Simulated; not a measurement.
Crystal: InAg.

```xyz
2
Lattice="3.4648 0.0000 0.0000 0.0000 3.4648 0.0000 0.0000 0.0000 3.4648" Properties=species:S:1:pos:R:3 pbc="T T T"
In    1.7324    1.7324    1.7324
Ag    0.0000    0.0000    0.0000
```

The cell comes from a database or a generator and needn't be the stable form of this composition.

Base run:

| Quantity | Value |
| --- | --- |
| Program | unnamed code |
| Functional | LDA |
| Potentials or basis | all-electron LAPW, scalar-relativistic |
| Cutoff | 220 eV |
| Density cutoff | 878 eV |
| Basis error allowed | 0.001 eV/atom |
| k mesh | 8 × 8 × 8 |
| Occupations | fermi-dirac, width 0.05 eV |
| Spin | no spin polarisation |

Its results: pressure -5.3 GPa.

After a change of settings the same cell gave: pressure -2.6 GPa. Which change was it?
A. functional from LDA to PBEsol; potentials or basis from all-electron LAPW, scalar-relativistic to all-electron LAPW, non-relativistic
B. functional from LDA to r2SCAN
C. functional from LDA to PBEsol

C.

PBEsol binds less tightly than LDA, so the same cell stands under more pressure.

Not every run made on this cell is shown here.

Run times: 6 timed runs behind this (inputs of 2 atoms) took 12 to 28 s of wall time each (median 25 s), on one thread of various AMD EPYC and Intel Xeon processors. The hosts were shared, so the times are rough. The program was a development build.
